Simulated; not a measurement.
# Molecular dynamics of Na5SrNbAs4

input.yaml

```yaml
accuracy: low
crystal:
  lattice:
    - [4.799416, -8.330893, 0.0]
    - [4.799416, 8.330893, 0.0]
    - [-0.004641, 0.0, 7.559242]
  atoms:
    - { symbol: Na, position: [0.48935706, 0.52904136, 0.58575286] }
    - { symbol: Na, position: [0.10027409, 0.53653545, 0.62487729] }
    - { symbol: Na, position: [0.49748234, 0.44721632, 0.13251853] }
    - { symbol: Na, position: [0.52281071, 0.04309798, 0.0827114] }
    - { symbol: Na, position: [0.88086886, 0.12728574, 0.78163735] }
    - { symbol: Na, position: [0.2969027, 0.16188931, 0.81775622] }
    - { symbol: Na, position: [0.80294707, 0.67853587, 0.78451609] }
    - { symbol: Na, position: [0.11149662, 0.87574306, 0.276626] }
    - { symbol: Na, position: [0.68281882, 0.82803778, 0.25426046] }
    - { symbol: Na, position: [0.18344617, 0.3508205, 0.40968388] }
    - { symbol: Sr, position: [0.4887681, 0.9322286, 0.61916727] }
    - { symbol: Sr, position: [0.96921871, 0.47616637, 0.08713447] }
    - { symbol: Nb, position: [0.65852502, 0.32862061, 0.5120011] }
    - { symbol: Nb, position: [0.33185983, 0.6678638, 0.00693601] }
    - { symbol: As, position: [0.62316035, 0.32129967, 0.85038067] }
    - { symbol: As, position: [0.33217271, 0.6870652, 0.33119996] }
    - { symbol: As, position: [0.22316618, 0.83748508, 0.91004689] }
    - { symbol: As, position: [0.60465917, 0.78500861, 0.88656626] }
    - { symbol: As, position: [0.19687824, 0.39156624, 0.87066126] }
    - { symbol: As, position: [0.80905213, 0.17239143, 0.38864821] }
    - { symbol: As, position: [0.36808772, 0.22071349, 0.40826368] }
    - { symbol: As, position: [0.80469367, 0.59376699, 0.36376991] }
basis:
  ecutwfc: 420.0
kpoints:
  mp_grid: { grid: [1, 1, 1] }
hamiltonian:
  xc: lda
scf:
  occupations: { method: fermi_dirac, width: 0.05 }
  lower_state_search: "off"
md:
  timestep: 2
  n_steps: 400
  ensemble: nve
  temperature: 910.0
  initial_velocities: maxwell_boltzmann
  seed: 273074
```

Run as:

```bash
$ dft run input.yaml --threads 2 --pin off --max-ram 5120MiB --backend cpu --events-out ev --progress --plain --runs-dir out
```

It goes on from the last frame of an earlier run, with new velocities.

Output, in part (step lines):

```
md step     0: t =     0.00 fs  T =   910.0 K  F+E_penalty+E_count = -68639.85450026 eV  E_kin = 2.470159 eV  conserved = -68637.38434168 eV  (12 SCF iters)
md step     1: t =     2.00 fs  T =   909.6 K  F+E_penalty+E_count = -68639.85340979 eV  E_kin = 2.469018 eV  conserved = -68637.38439184 eV  (9 SCF iters)
md step     2: t =     4.00 fs  T =   907.8 K  F+E_penalty+E_count = -68639.84860343 eV  E_kin = 2.464174 eV  conserved = -68637.38442974 eV  (9 SCF iters)
md step     3: t =     6.00 fs  T =   904.5 K  F+E_penalty+E_count = -68639.83955179 eV  E_kin = 2.455099 eV  conserved = -68637.38445284 eV  (9 SCF iters)
md step     4: t =     8.00 fs  T =   899.4 K  F+E_penalty+E_count = -68639.82596532 eV  E_kin = 2.441507 eV  conserved = -68637.38445821 eV  (9 SCF iters)
md step     5: t =    10.00 fs  T =   892.8 K  F+E_penalty+E_count = -68639.80783623 eV  E_kin = 2.423392 eV  conserved = -68637.38444432 eV  (3 SCF iters)
md step     6: t =    12.00 fs  T =   884.5 K  F+E_penalty+E_count = -68639.78547010 eV  E_kin = 2.401060 eV  conserved = -68637.38441048 eV  (3 SCF iters)
md step     7: t =    14.00 fs  T =   875.0 K  F+E_penalty+E_count = -68639.75950232 eV  E_kin = 2.375146 eV  conserved = -68637.38435606 eV  (3 SCF iters)
[... lines left out ...]
md step   400: t =   800.00 fs  T =   680.4 K  F+E_penalty+E_count = -68639.23030946 eV  E_kin = 1.846826 eV  conserved = -68637.38348375 eV  (10 SCF iters)
```

The steps, from the saved trajectory:

```csv
time (fs),T (K),potential energy less start (eV),conserved less start (meV/atom)
0,910,0.000,0.00
26,815,0.257,0.02
52,830,0.217,-0.02
78,775,0.368,0.03
104,1021,-0.302,-0.03
130,920,-0.026,0.01
156,930,-0.054,0.01
182,929,-0.052,-0.02
208,559,0.955,0.05
234,879,0.085,-0.02
260,1026,-0.314,0.01
286,1103,-0.523,0.00
312,948,-0.103,-0.01
338,681,0.623,0.02
364,710,0.543,0.01
390,873,0.101,0.00
416,1001,-0.248,0.00
442,923,-0.034,0.02
468,955,-0.121,-0.02
494,753,0.427,0.03
520,752,0.430,0.01
546,864,0.124,0.01
572,992,-0.221,0.01
598,1094,-0.501,-0.01
624,949,-0.106,0.00
650,693,0.589,0.02
676,778,0.358,0.01
702,862,0.129,0.00
728,753,0.427,0.02
754,781,0.350,0.02
780,900,0.027,-0.03
```

The run went to its last step. The conserved energy stayed within 0.06 meV per atom of its start (net change 0.039 meV per atom), so the integration is sound. A run of 0.8 ps of so small a system gives no equilibrium averages. Limits of this set-up: coarse k mesh, low accuracy level.

Mean squared displacements from the first frame to the last, about the centre of mass: Na 0.37 Å², Sr 0.17 Å², Nb 0.05 Å², As 0.28 Å².

Last frame:

```xyz
22
Lattice="4.7994 -8.3309 0.0000 4.7994 8.3309 0.0000 -0.0046 0.0000 7.5592" Properties=species:S:1:pos:R:3
Na 4.862 0.060 4.748
Na 3.021 4.409 4.243
Na 4.956 -0.657 0.545
Na 3.081 -4.112 0.751
Na 5.168 -6.393 6.496
Na 2.443 -1.193 6.116
Na 7.541 -1.131 6.485
Na 5.210 6.477 1.424
Na 7.176 1.340 2.250
Na 2.118 1.236 3.171
Sr 6.588 4.103 4.495
Sr 6.831 -4.077 0.945
Nb 4.870 -2.726 3.634
Nb 4.778 2.883 0.196
As 4.800 -2.930 6.043
As 4.612 2.478 2.646
As 4.652 5.172 6.442
As 6.712 1.855 6.978
As 2.899 1.389 7.239
As 4.590 -5.011 2.733
As 3.020 -1.591 3.191
As 6.675 -1.598 2.495
```

Run time: 13 min on 2 threads of Arm Neoverse V1, on a shared host, peak memory 0.7 GiB.
